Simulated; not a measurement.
**Ga3Se: convergence and cost**

This session on Ga3Se sets out to relax the cell with several choices of dispersion correction.

Program: an electronic-structure code. Level of theory: DFT PBEsol, scalar-relativistic, plane waves, PAW for the base; runs at other levels say so in their headings and inputs. These are calculated values, not measurements.

1 further run of the same task is left out (set aside as unsound or not needed).

## Step 1: The structure to begin with

The structure is cubic, space group Pm-3m (No. 221). The conventional cell has a = 4.432 Å, b = 4.432 Å, c = 4.432 Å, α = 90.00°, β = 90.00°, γ = 90.00°. Around Ga (site symmetry 4/mmm) lie 8 Ga at 3.13 Å and 4 Se at 3.13 Å. Se (site symmetry m-3m) is surrounded by 12 Ga at 3.13 Å.

Coordinates:

```xyz
4
Lattice="4.4325 0.0000 0.0000 0.0000 4.4325 0.0000 0.0000 0.0000 4.4325" Properties=species:S:1:pos:R:3 pbc="T T T"
Ga    0.0000    2.2162    2.2162
Ga    2.2162    0.0000    2.2162
Ga    2.2162    2.2162    0.0000
Se    0.0000    0.0000    0.0000
```

Source of the structure: the Materials Project (structure only). It is taken as it stands there.

## Step 2: The base run, which the others are set against

input.yaml

```yaml
crystal:
  lattice:
    - [4.432465, 0.0, 0.0]
    - [0.0, 4.432465, 0.0]
    - [0.0, 0.0, 4.432465]
  atoms:
    - { symbol: Ga, position: [0.0, 0.5, 0.5] }
    - { symbol: Ga, position: [0.5, 0.0, 0.5] }
    - { symbol: Ga, position: [0.5, 0.5, 0.0] }
    - { symbol: Se, position: [0.0, 0.0, 0.0] }
basis:
  ecutwfc: 420
kpoints:
  mp_grid: { grid: [10, 10, 10] }
hamiltonian:
  xc: pbesol
scf:
  occupations: { method: gaussian, width: 0.1 }
output:
  forces: true
  stress: true
  eigenvalues: true
  populations: true
  write_density: true
  write_potential: true
  elf: true
  volumetric_format: npy
```

It was run beforehand and gave: -4163.4593 eV/atom at zero smearing, pressure -3.65 GPa, largest force 0.000 eV/Å, no gap on the mesh, in 7 SCF cycles and 10 s.

## Step 3: Relaxing with dispersion correction D3(BJ)

input.yaml: that of step 2 with these lines changed.

```diff
@@ -16,2 +16,3 @@
   xc: pbesol
+  dispersion: d3bj
 scf:
@@ -22,6 +23,6 @@
   eigenvalues: true
-  populations: true
-  write_density: true
-  write_potential: true
-  elf: true
-  volumetric_format: npy
+relax:
+  adjacent_minimum: "off"
+  f_tol: 0.01
+  max_steps: 60
+  cell: { stress_tol: 0.05 }
```

Run with:

```bash
$ dft run input.yaml --threads 1 --pin off --max-ram 2560MiB --backend cpu --events-out ev --progress --plain --runs-dir out
```

Standard output:

```text
Warning: RAYON_NUM_THREADS=1 ignored (pool sized by the plan → 1); use --threads N
Engine: dft, x86_64-unknown-linux-gnu
Pseudopotentials: kind: paw
Pseudopotential: Ga, paw, valence charge 13, recommended cutoff 420 eV (normal), Ga.paw
Pseudopotential: Se, paw, valence charge 16, recommended cutoff 420 eV (normal), Se.paw
Functional definition: PBEsol
  exchange = pbesol_x
  correlation = pbesol_c
Crystal: 4 atoms, lattice volume = 87.084 Å³
Basis set: ecut = 420 eV, 1743 PW (Γ), exchange–correlation on 60×60×60 points (8 copies of the dense FFT grid, shifted against one another)
Bands: 33, of which v1, the nominal top of the filled ones, is band 28 counted from 1 (27 counted from 0)
Symmetry: 48 space group operations
Space group: Pm-3m (ITA 221), of the structure as read, at distance tolerance 4.4e-5 Å
k-points: 56 of 1000
Non-local potential: Ga, projectors of the file, l = 0: 2, l = 1: 2, l = 2: 3, l = 3: 1
Non-local potential: Se, projectors of the file, l = 0: 2, l = 1: 2, l = 2: 3, l = 3: 1
PAW form: soft (Blöchl's): semilocal exchange-correlation on the pseudo side does not see the compensation charge
PAW frozen core: Ga, regenerated for the run's functional, and the local potential with it (the file was generated under x = pbe(κ = 0.804, μ = 0.2195149727645171), c = pbe(β = 0.06672455060314922))
PAW frozen core: Se, regenerated for the run's functional, and the local potential with it (the file was generated under x = pbe(κ = 0.804, μ = 0.2195149727645171), c = pbe(β = 0.06672455060314922))
PAW one-centre angular grid: Ga, 590 points (default); XC on 64 Gauss nodes
PAW one-centre angular grid: Se, 590 points (default); XC on 64 Gauss nodes
Initial density: superposition of atomic densities (neutral atoms: chi_scale 0, normalization atom), corrected by the library's trained network
Initial wavefunctions: pseudopotential atomic-orbital guess
Functional: x = pbesol(κ = 0.804, μ = 0.12345679012345678), c = pbesol(β = 0.046)
SCF iter   1: F=—  HF=-16654.964295 eV  |F-HF|=—  |Δ(HF+E_count)|=         —  Δρ=2.61e-3  dr2=1.27e-2  ethr=1.77e-3  ⟨swp⟩=6.2  Hψ=6729  notcnv=0
preconditioner: auto → Kerker (q_TF=auto, 2.527 Å⁻¹)  [metal: Δε(μ)=0.040 eV  Ē_g=14.267 eV  σ=0.100 eV  W_gap=0.22  n_scr=26 (ndim 8)  ℏωp=26.7 eV  f_vac=0.000  D(μ)=2.49/eV (n_scr^D=18)]
SCF iter   2: F=—  HF=-16654.959966 eV  |F-HF|=—  |Δ(HF+E_count)|=   4.33e-3  Δρ=1.15e-3  dr2=2.72e-3  ethr=2.31e-5  ⟨swp⟩=2.6  Hψ=3665  notcnv=0
SCF iter   3: F=—  HF=-16654.959419 eV  |F-HF|=—  |Δ(HF+E_count)|=   5.46e-4  Δρ=4.90e-4  dr2=4.01e-4  ethr=4.95e-6  ⟨swp⟩=1.8  Hψ=1908  notcnv=0
SCF iter   4: F=—  HF=-16654.959334 eV  |F-HF|=—  |Δ(HF+E_count)|=   8.52e-5  Δρ=2.03e-4  dr2=3.51e-5  ethr=7.29e-7  ⟨swp⟩=2.9  Hψ=3080  notcnv=0  defer=1
SCF iter   5: F=—  HF=-16654.959292 eV  |F-HF|=—  |Δ(HF+E_count)|=   4.22e-5  Δρ=7.29e-5  dr2=6.73e-6  ethr=6.37e-8  ⟨swp⟩=2.0  Hψ=3052  notcnv=0  defer=2
SCF iter   6: F=—  HF=-16654.959288 eV  |F-HF|=—  |Δ(HF+E_count)|=   4.13e-6  Δρ=3.01e-5  dr2=1.06e-6  ethr=1.22e-8  ⟨swp⟩=2.0  Hψ=3332  notcnv=0  defer=2
SCF iter   7: F=-16654.959288 eV  HF=-16654.959288 eV  |F-HF|=8.19e-8  |Δ(HF+E_count)|=   2.77e-7  Δρ=6.86e-6  dr2=6.40e-8  ethr=1.82e-10  ⟨swp⟩=5.7  Hψ=8426  notcnv=0
SCF 1 converged in 7 iterations: F = -16654.959288 eV  dr2 = 6.40e-8
relax step   1: F+E_penalty+E_count = -16654.95928753 eV  Δ(F+E_penalty+E_count) = +0.000e0 eV  max|allowed force component| = 1.204e-28 eV/Å  Δτ_max = 0.0000 Å  P = -5.784 GPa  Ω = 87.084 Å³  (7 SCF iters, dr2 threshold 1.00e-7 eV, accepted)
Crystal: 4 atoms, lattice volume = 75.615 Å³
Basis set: ecut = 420 eV, 1419 PW (Γ), exchange–correlation on 60×60×60 points (8 copies of the dense FFT grid, shifted against one another)
Initial density: handed on by an earlier stage of this run
Initial wavefunctions: those handed on with the density
iter 1 solved again at ethr=3.50e-4 eV; its pass at ethr=3.10e-3 eV (dr2=1.93e-1 eV) is discarded
SCF iter   1: F=—  HF=-16655.255201 eV  |F-HF|=—  |Δ(HF+E_count)|=         —  Δρ=9.42e-3  dr2=1.92e-1  ethr=3.50e-4  ⟨swp⟩=1.0  Hψ=8933  notcnv=0
preconditioner: auto → Kerker (q_TF=auto, 2.587 Å⁻¹)  [metal: Δε(μ)=0.020 eV  Ē_g=14.773 eV  σ=0.100 eV  W_gap=0.11  n_scr=26 (ndim 8)  ℏωp=28.6 eV  f_vac=0.000  D(μ)=2.71/eV (n_scr^D=18)]
SCF iter   2: F=—  HF=-16655.220248 eV  |F-HF|=—  |Δ(HF+E_count)|=   3.50e-2  Δρ=4.53e-3  dr2=5.40e-2  ethr=3.48e-4  ⟨swp⟩=1.9  Hψ=2125  notcnv=0
SCF iter   3: F=—  HF=-16655.205731 eV  |F-HF|=—  |Δ(HF+E_count)|=   1.45e-2  Δρ=1.68e-3  dr2=5.37e-3  ethr=9.82e-5  ⟨swp⟩=2.2  Hψ=3145  notcnv=0
SCF iter   4: F=—  HF=-16655.204113 eV  |F-HF|=—  |Δ(HF+E_count)|=   1.62e-3  Δρ=9.38e-4  dr2=9.13e-4  ethr=9.76e-6  ⟨swp⟩=2.0  Hψ=3360  notcnv=0
SCF iter   5: F=—  HF=-16655.203900 eV  |F-HF|=—  |Δ(HF+E_count)|=   2.13e-4  Δρ=3.83e-4  dr2=1.30e-4  ethr=1.66e-6  ⟨swp⟩=2.0  Hψ=3121  notcnv=0  defer=1
SCF iter   6: F=—  HF=-16655.203769 eV  |F-HF|=—  |Δ(HF+E_count)|=   1.31e-4  Δρ=1.87e-4  dr2=2.23e-5  ethr=2.37e-7  ⟨swp⟩=2.0  Hψ=3394  notcnv=0  defer=1
SCF iter   7: F=—  HF=-16655.203761 eV  |F-HF|=—  |Δ(HF+E_count)|=   8.35e-6  Δρ=2.44e-5  dr2=6.31e-7  ethr=4.06e-8  ⟨swp⟩=2.0  Hψ=2283  notcnv=0  defer=1
SCF iter   8: F=-16655.203761 eV  HF=-16655.203761 eV  |F-HF|=2.22e-9  |Δ(HF+E_count)|=   6.40e-8  Δρ=6.71e-6  dr2=2.70e-8  ethr=7.27e-10  ⟨swp⟩=5.4  Hψ=7526  notcnv=0
SCF 2 converged in 8 iterations: F = -16655.203761 eV  dr2 = 2.70e-8
relax step   2: F+E_penalty+E_count = -16655.20376086 eV  Δ(F+E_penalty+E_count) = -2.445e-1 eV  max|allowed force component| = 4.059e-30 eV/Å  Δτ_max = 0.0000 Å  P = -0.155 GPa  Ω = 75.615 Å³  energy of the carried Pulay correction = +1.948e-3 eV  (8 SCF iters, dr2 threshold 4.00e-7 eV, accepted)
Crystal: 4 atoms, lattice volume = 75.342 Å³
iter 1 solved again at ethr=2.38e-7 eV; its pass at ethr=3.10e-3 eV (dr2=1.31e-4 eV) is discarded
SCF iter   1: F=—  HF=-16655.203952 eV  |F-HF|=—  |Δ(HF+E_count)|=         —  Δρ=2.47e-4  dr2=1.29e-4  ethr=2.38e-7  ⟨swp⟩=2.0  Hψ=7674  notcnv=0
preconditioner: auto → Kerker (q_TF=auto, 2.589 Å⁻¹)  [metal: Δε(μ)=0.005 eV  Ē_g=14.728 eV  σ=0.100 eV  W_gap=0.03  n_scr=26 (ndim 8)  ℏωp=28.7 eV  f_vac=0.000  D(μ)=2.61/eV (n_scr^D=18)]
SCF iter   2: F=—  HF=-16655.203930 eV  |F-HF|=—  |Δ(HF+E_count)|=   2.19e-5  Δρ=1.23e-4  dr2=3.87e-5  ethr=2.35e-7  ⟨swp⟩=1.6  Hψ=1900  notcnv=0
SCF iter   3: F=—  HF=-16655.203902 eV  |F-HF|=—  |Δ(HF+E_count)|=   2.80e-5  Δρ=4.27e-5  dr2=3.17e-6  ethr=7.04e-8  ⟨swp⟩=2.2  Hψ=2349  notcnv=0
SCF iter   4: F=—  HF=-16655.203901 eV  |F-HF|=—  |Δ(HF+E_count)|=   9.25e-7  Δρ=2.42e-5  dr2=5.84e-7  ethr=5.77e-9  ⟨swp⟩=2.0  Hψ=3224  notcnv=0
SCF iter   5: F=—  HF=-16655.203901 eV  |F-HF|=—  |Δ(HF+E_count)|=   1.52e-7  Δρ=9.79e-6  dr2=9.60e-8  ethr=1.06e-9  ⟨swp⟩=2.0  Hψ=3103  notcnv=0
SCF iter   6: F=-16655.203901 eV  HF=-16655.203901 eV  |F-HF|=9.16e-9  |Δ(HF+E_count)|=   7.48e-8  Δρ=4.89e-6  dr2=1.54e-8  ethr=1.09e-10  ⟨swp⟩=4.1  Hψ=6693  notcnv=0
SCF 3 converged in 6 iterations: F = -16655.203901 eV  dr2 = 1.54e-8
relax step   3: F+E_penalty+E_count = -16655.20390082 eV  Δ(F+E_penalty+E_count) = -1.400e-4 eV  max|allowed force component| = 7.659e-30 eV/Å  Δτ_max = 0.0000 Å  P = +0.049 GPa  Ω = 75.342 Å³  energy of the carried Pulay correction = +1.998e-3 eV  (6 SCF iters, dr2 threshold 6.00e-8 eV, accepted)
Initial wavefunctions: pseudopotential atomic-orbital guess (no wavefunctions were taken with the density)
iter 1 solved again at ethr=5.72e-8 eV; its pass at ethr=3.10e-3 eV (dr2=3.14e-5 eV) is discarded
SCF iter   1: F=—  HF=-16655.201559 eV  |F-HF|=—  |Δ(HF+E_count)|=         —  Δρ=1.60e-4  dr2=6.80e-6  ethr=5.72e-8  ⟨swp⟩=3.0  Hψ=11807  notcnv=0
preconditioner: auto → Kerker (q_TF=auto, 2.589 Å⁻¹)  [metal: Δε(μ)=0.005 eV  Ē_g=14.727 eV  σ=0.100 eV  W_gap=0.03  n_scr=26 (ndim 8)  ℏωp=28.7 eV  f_vac=0.000  D(μ)=2.61/eV (n_scr^D=18)]
SCF iter   2: F=—  HF=-16655.201541 eV  |F-HF|=—  |Δ(HF+E_count)|=   1.79e-5  Δρ=1.73e-4  dr2=1.03e-5  ethr=1.24e-8  ⟨swp⟩=2.0  Hψ=3059  notcnv=0
SCF iter   3: F=—  HF=-16655.201540 eV  |F-HF|=—  |Δ(HF+E_count)|=   1.20e-6  Δρ=4.35e-5  dr2=7.37e-7  ethr=1.24e-8  ⟨swp⟩=2.0  Hψ=3080  notcnv=0
SCF iter   4: F=—  HF=-16655.201542 eV  |F-HF|=—  |Δ(HF+E_count)|=   2.29e-6  Δρ=9.45e-6  dr2=7.08e-8  ethr=1.34e-9  ⟨swp⟩=2.0  Hψ=3098  notcnv=0
SCF iter   5: F=—  HF=-16655.201542 eV  |F-HF|=—  |Δ(HF+E_count)|=   7.93e-8  Δρ=4.21e-6  dr2=9.68e-9  ethr=1.29e-10  ⟨swp⟩=2.0  Hψ=3393  notcnv=0
SCF iter   6: F=—  HF=-16655.201542 eV  |F-HF|=—  |Δ(HF+E_count)|=   3.47e-9  Δρ=1.22e-6  dr2=8.82e-10  ethr=1.76e-11  ⟨swp⟩=2.0  Hψ=3385  notcnv=0
SCF iter   7: F=-16655.201542 eV  HF=-16655.201542 eV  |F-HF|=3.64e-12  |Δ(HF+E_count)|=  1.35e-10  Δρ=2.13e-7  dr2=3.40e-11  ethr=1.00e-12  ⟨swp⟩=3.9  Hψ=7362  notcnv=0
SCF 4 converged in 7 iterations: F = -16655.201542 eV  dr2 = 3.40e-11
relax step   4: F+E_penalty+E_count = -16655.20154248 eV  Δ(F+E_penalty+E_count) = +2.358e-3 eV  max|allowed force component| = 6.952e-30 eV/Å  Δτ_max = 0.0000 Å  P = +0.055 GPa  Ω = 75.342 Å³  stress off target by 5.47e-2 GPa  SCF on the basis re-selected at this cell (its energy is not comparable with the rows above)  (7 SCF iters)
basis re-selected at this cell: Δ(F+E_penalty+E_count) = +2.358e-3 eV, ΔP = +0.005 GPa vs the last step (what re-selecting the basis moved, of the pressure what is left beyond the Pulay correction that the steps carried, after the strain that the cell walked since its last selection, with what the two solves' SCF thresholds leave and, on support functions, any second-order correction that the steps lacked; it is no measure of the basis error at this ecutwfc). This SCF's stress stands 5.47e-2 GPa from its target on what of the cell is left free (relax.cell.stress_tol is 5.00e-2 GPa) and its largest allowed force component is 6.95e-30 eV/Å (relax.f_tol is 1.00e-2 eV/Å): not within both, so this SCF does not close the relaxation
Crystal: 4 atoms, lattice volume = 75.415 Å³
iter 1 solved again at ethr=1.71e-8 eV; its pass at ethr=3.10e-3 eV (dr2=9.39e-6 eV) is discarded
SCF iter   1: F=—  HF=-16655.201555 eV  |F-HF|=—  |Δ(HF+E_count)|=         —  Δρ=6.59e-5  dr2=9.26e-6  ethr=1.71e-8  ⟨swp⟩=2.0  Hψ=7979  notcnv=0
preconditioner: auto → Kerker (q_TF=auto, 2.588 Å⁻¹)  [metal: Δε(μ)=0.006 eV  Ē_g=14.722 eV  σ=0.100 eV  W_gap=0.04  n_scr=26 (ndim 8)  ℏωp=28.7 eV  f_vac=0.000  D(μ)=2.61/eV (n_scr^D=18)]
SCF iter   2: F=—  HF=-16655.201538 eV  |F-HF|=—  |Δ(HF+E_count)|=   1.72e-5  Δρ=3.30e-5  dr2=2.80e-6  ethr=1.68e-8  ⟨swp⟩=1.6  Hψ=1898  notcnv=0
SCF iter   3: F=—  HF=-16655.201539 eV  |F-HF|=—  |Δ(HF+E_count)|=   6.64e-7  Δρ=1.16e-5  dr2=2.17e-7  ethr=5.10e-9  ⟨swp⟩=2.2  Hψ=2383  notcnv=0
SCF iter   4: F=—  HF=-16655.201539 eV  |F-HF|=—  |Δ(HF+E_count)|=   6.28e-8  Δρ=6.44e-6  dr2=4.04e-8  ethr=3.95e-10  ⟨swp⟩=2.0  Hψ=3246  notcnv=0
SCF iter   5: F=—  HF=-16655.201539 eV  |F-HF|=—  |Δ(HF+E_count)|=   1.08e-8  Δρ=2.58e-6  dr2=6.95e-9  ethr=1.36e-11  ⟨swp⟩=3.0  Hψ=7912  notcnv=0
SCF iter   6: F=-16655.201539 eV  HF=-16655.201539 eV  |F-HF|=6.58e-10  |Δ(HF+E_count)|=   5.07e-9  Δρ=1.29e-6  dr2=1.08e-9  ethr=1.26e-11  ⟨swp⟩=4.2  Hψ=6749  notcnv=0
SCF 5 converged in 6 iterations: F = -16655.201539 eV  dr2 = 1.08e-9
relax step   5: F+E_penalty+E_count = -16655.20153857 eV  Δ(F+E_penalty+E_count) = +3.913e-6 eV  max|allowed force component| = 7.856e-30 eV/Å  Δτ_max = 0.0000 Å  P = +0.000 GPa  Ω = 75.415 Å³  energy of the carried Pulay correction = -1.632e-5 eV  (6 SCF iters, dr2 threshold 7.48e-9 eV, accepted)
iter 1 solved again at ethr=1.16e-7 eV; its pass at ethr=3.10e-3 eV (dr2=6.38e-5 eV) is discarded
SCF iter   1: F=—  HF=-16655.201571 eV  |F-HF|=—  |Δ(HF+E_count)|=         —  Δρ=1.41e-6  dr2=1.10e-9  ethr=1.16e-7  ⟨swp⟩=3.0  Hψ=11315  notcnv=0
eigensolver tolerance schedule: the retry pair's looser diagonalisation over-reported the residual by 57943.60 of it (diagonalisation noise at an unbounded share of the residual, at the tolerance the schedule requests for it); recorded, not acted on — ethr = c·dr2/N_el stays at c = 1.0e-1
SCF iter   2: F=—  HF=-16655.201552 eV  |F-HF|=—  |Δ(HF+E_count)|=   1.83e-5  Δρ=1.39e-6  dr2=9.60e-10  ethr=2.00e-12  ⟨swp⟩=3.0  Hψ=4720  notcnv=0
SCF iter   3: F=—  HF=-16655.201552 eV  |F-HF|=—  |Δ(HF+E_count)|=  2.91e-11  Δρ=1.10e-6  dr2=6.31e-10  ethr=1.75e-12  ⟨swp⟩=1.0  Hψ=1848  notcnv=0
SCF iter   4: F=—  HF=-16655.201552 eV  |F-HF|=—  |Δ(HF+E_count)|=  8.00e-11  Δρ=2.54e-7  dr2=6.49e-11  ethr=1.15e-12  ⟨swp⟩=2.0  Hψ=3097  notcnv=0
SCF iter   5: F=-16655.201552 eV  HF=-16655.201552 eV  |F-HF|=3.64e-12  |Δ(HF+E_count)|=  7.28e-11  Δρ=1.59e-7  dr2=1.51e-11  ethr=1.00e-12  ⟨swp⟩=4.6  Hψ=7004  notcnv=0
SCF 6 converged in 5 iterations: F = -16655.201552 eV  dr2 = 1.51e-11
relax step   6: F+E_penalty+E_count = -16655.20155238 eV  Δ(F+E_penalty+E_count) = -1.381e-5 eV  max|allowed force component| = 4.733e-30 eV/Å  Δτ_max = 0.0000 Å  P = -0.000 GPa  Ω = 75.415 Å³  stress off target by 1.56e-4 GPa  SCF on the basis re-selected at this cell (its energy is not comparable with the rows above)  (5 SCF iters)
basis re-selected at this cell: Δ(F+E_penalty+E_count) = -1.381e-5 eV, ΔP = -0.000 GPa vs the last step (what re-selecting the basis moved, of the pressure what is left beyond the Pulay correction that the steps carried, after the strain that the cell walked since its last selection, with what the two solves' SCF thresholds leave and, on support functions, any second-order correction that the steps lacked; it is no measure of the basis error at this ecutwfc). This SCF's stress stands 1.56e-4 GPa from its target on what of the cell is left free (relax.cell.stress_tol is 5.00e-2 GPa) and its largest allowed force component is 4.73e-30 eV/Å (relax.f_tol is 1.00e-2 eV/Å): within both
SCF converged after 5 iterations
Free energy (F): -16655.201552 eV
Harris-Foulkes:  -16655.201552 eV  (|F-HF|=3.64e-12)
Internal energy: -16655.188519 eV  (E = F + TS)
E sigma→0 (E₀):  -16655.195036 eV
Entropy (-TS):   -0.013033 eV (-3.258 meV/atom)
Fermi energy:    10.490794 eV
--- Per-component energies (eV) ---
  E_band       = -435.303474
  E_kinetic    = 463.736744
  E_local      = -7388.771200  (includes V_loc(G=0)·N_el)
  E_nonlocal   = 675.636576
  E_hartree    = 3540.541155
  E_xc         = -312.036506
  E_vxc        = -275.442944  (∫ρ·V_xc dr)
  E_paw        = -7701.916355  (= ΣΔE_a)
  E_vpaw       = -991.544225  (= ΣTr[D̂ρ^β])
  E_aug_tail   = -0.000852  (compensation charges beyond the density's cutoff)
  E_ewald      = -5934.680333
  E_disp       = -1.295133  (pairwise vdW)
  E_core_change = 3.597384  (= ΣΔE_core)
  E_smearing   = -0.013033  (= −TS)
  E_closure    = 0.000000  (closes the sum)
  Σ components = -16655.201552   (vs F -16655.201552, Δ=0.00e0)
--- Forces (eV/Å), atoms counted from 1 ---
  atom   1  Ga    -0.00000000     0.00000000     0.00000000
  atom   2  Ga     0.00000000    -0.00000000     0.00000000
  atom   3  Ga    -0.00000000    -0.00000000     0.00000000
  atom   4  Se    -0.00000000    -0.00000000     0.00000000
  max |Σ_I F_I| component: 8.94e-30 eV/Å
--- Stress (GPa, compression-positive) ---
       -0.000156       0.000000       0.000000
        0.000000      -0.000156      -0.000000
        0.000000      -0.000000      -0.000156
  P = ⅓ Tr σ = -0.0002 GPa (-0.002 kbar)
--- Band table (eV; the first three rows and the last of 56) ---
  k-point 0: bands = ["-37.7974", "-37.7974", "-37.7973", "-37.7973", "-37.7973", "-4.6878", "-4.5753", "-4.5753", "-4.5753", "-4.5043", "-4.5043", "-4.3847", "-4.3847", "-4.3847", "-4.2937", "-4.2937", "-4.2746", "-4.2178", "-4.2178", "-4.2178", "-3.8253", "2.7988", "6.0834", "6.0834", "6.0834", "7.8270", "7.8270", "12.2785", "12.2785", "12.2785", "15.2417", "15.2417", "15.2417"]
  k-point 1: bands = ["-37.7974", "-37.7974", "-37.7973", "-37.7973", "-37.7973", "-4.6729", "-4.5734", "-4.5683", "-4.5683", "-4.5031", "-4.4987", "-4.3865", "-4.3857", "-4.3857", "-4.2988", "-4.2936", "-4.2788", "-4.2271", "-4.2271", "-4.2178", "-3.7889", "2.6497", "5.7076", "6.1583", "6.1583", "7.8908", "8.4777", "12.0318", "12.1212", "12.1212", "14.5922", "14.9051", "14.9051"]
  k-point 2: bands = ["-37.7974", "-37.7973", "-37.7973", "-37.7973", "-37.7973", "-4.6330", "-4.5683", "-4.5482", "-4.5482", "-4.4998", "-4.4828", "-4.3914", "-4.3884", "-4.3884", "-4.3158", "-4.2938", "-4.2899", "-4.2536", "-4.2536", "-4.2178", "-3.6835", "2.2269", "5.3031", "6.3741", "6.3741", "8.0768", "9.4847", "11.6125", "11.6125", "11.7570", "13.4751", "14.6005", "14.6005"]
  k-point 55: bands = ["-37.7974", "-37.7974", "-37.7974", "-37.7972", "-37.7972", "-4.7777", "-4.5059", "-4.5059", "-4.5059", "-4.4797", "-4.4797", "-4.4797", "-4.3560", "-4.3560", "-4.3348", "-4.3348", "-4.3348", "-4.2534", "-4.2534", "-4.2534", "-2.3520", "4.7287", "4.7287", "4.7287", "5.2461", "5.2461", "5.2461", "6.3835", "15.1229", "15.1229", "15.1229", "20.1427", "20.1427"]
--- Relaxed structure (4 steps of the walk, 4 accepted, 2 SCFs on fresh bases) ---
  F+E_penalty+E_count = -16655.20155238 eV   max|allowed force component| = 4.733e-30 eV/Å   (the final SCF, on the basis selected at the relaxed cell)
  cell:  # Å, volume = 75.4145 Å³
    - [4.224918173375792, 2.054325274013051e-33, -2.5679065925163143e-34]
    - [2.054325274013051e-33, 4.224918173375792, 0.0]
    - [-2.5679065925163143e-34, 0.0, 4.224918173375792]
  atoms:
    - { symbol: Ga, position: [5.9382403636107885e-34, 0.5, 0.5] }
    - { symbol: Ga, position: [0.5, 1.4483513081971312e-35, 0.5] }
    - { symbol: Ga, position: [0.5, 0.5, 4.3450539245931994e-35] }
    - { symbol: Se, position: [-1.0862634811483068e-33, 2.46219722393625e-34, -1.448351308197679e-35] }
```

It took 84 s on 1 thread of Intel Xeon at 2.70GHz, shared host; peak memory 0.47 GiB.

The steps of the relaxation:

```csv
step,E - E(step 1) (eV/cell),largest force component (eV/Å),pressure (GPa),volume (Å³)
1,0.0000,0.0000,-5.78,87.08
2,-0.2445,0.0000,-0.15,75.61
3,-0.2446,0.0000,0.05,75.34
4,-0.2423,0.0000,0.05,75.34
5,-0.2423,0.0000,0.00,75.41
6,-0.2423,0.0000,0.00,75.41
```

Step 1 is the start. Steps 4, 6 each repeat the geometry before them on a plane-wave basis chosen anew, so the energy can jump there without any move.

|  | before | after | change |
| --- | --- | --- | --- |
| a (Å) | 4.432 | 4.225 | -4.7 % |
| b (Å) | 4.432 | 4.225 | -4.7 % |
| c (Å) | 4.432 | 4.225 | -4.7 % |
| volume (Å³/atom) | 21.77 | 18.85 | -13.4 % |
| shortest distance (Å) | 3.134 | 2.987 | -4.7 % |
| space group (0.01 Å) | Pm-3m | Pm-3m | same |

Forces and stress were held to the start's 48 operations: a distortion of lower symmetry was not tested.

Read-out: -4163.7988 eV/atom at zero smearing, volume 18.85 Å³/atom and no gap on the mesh.

(Part 1 of 4 ends here.)
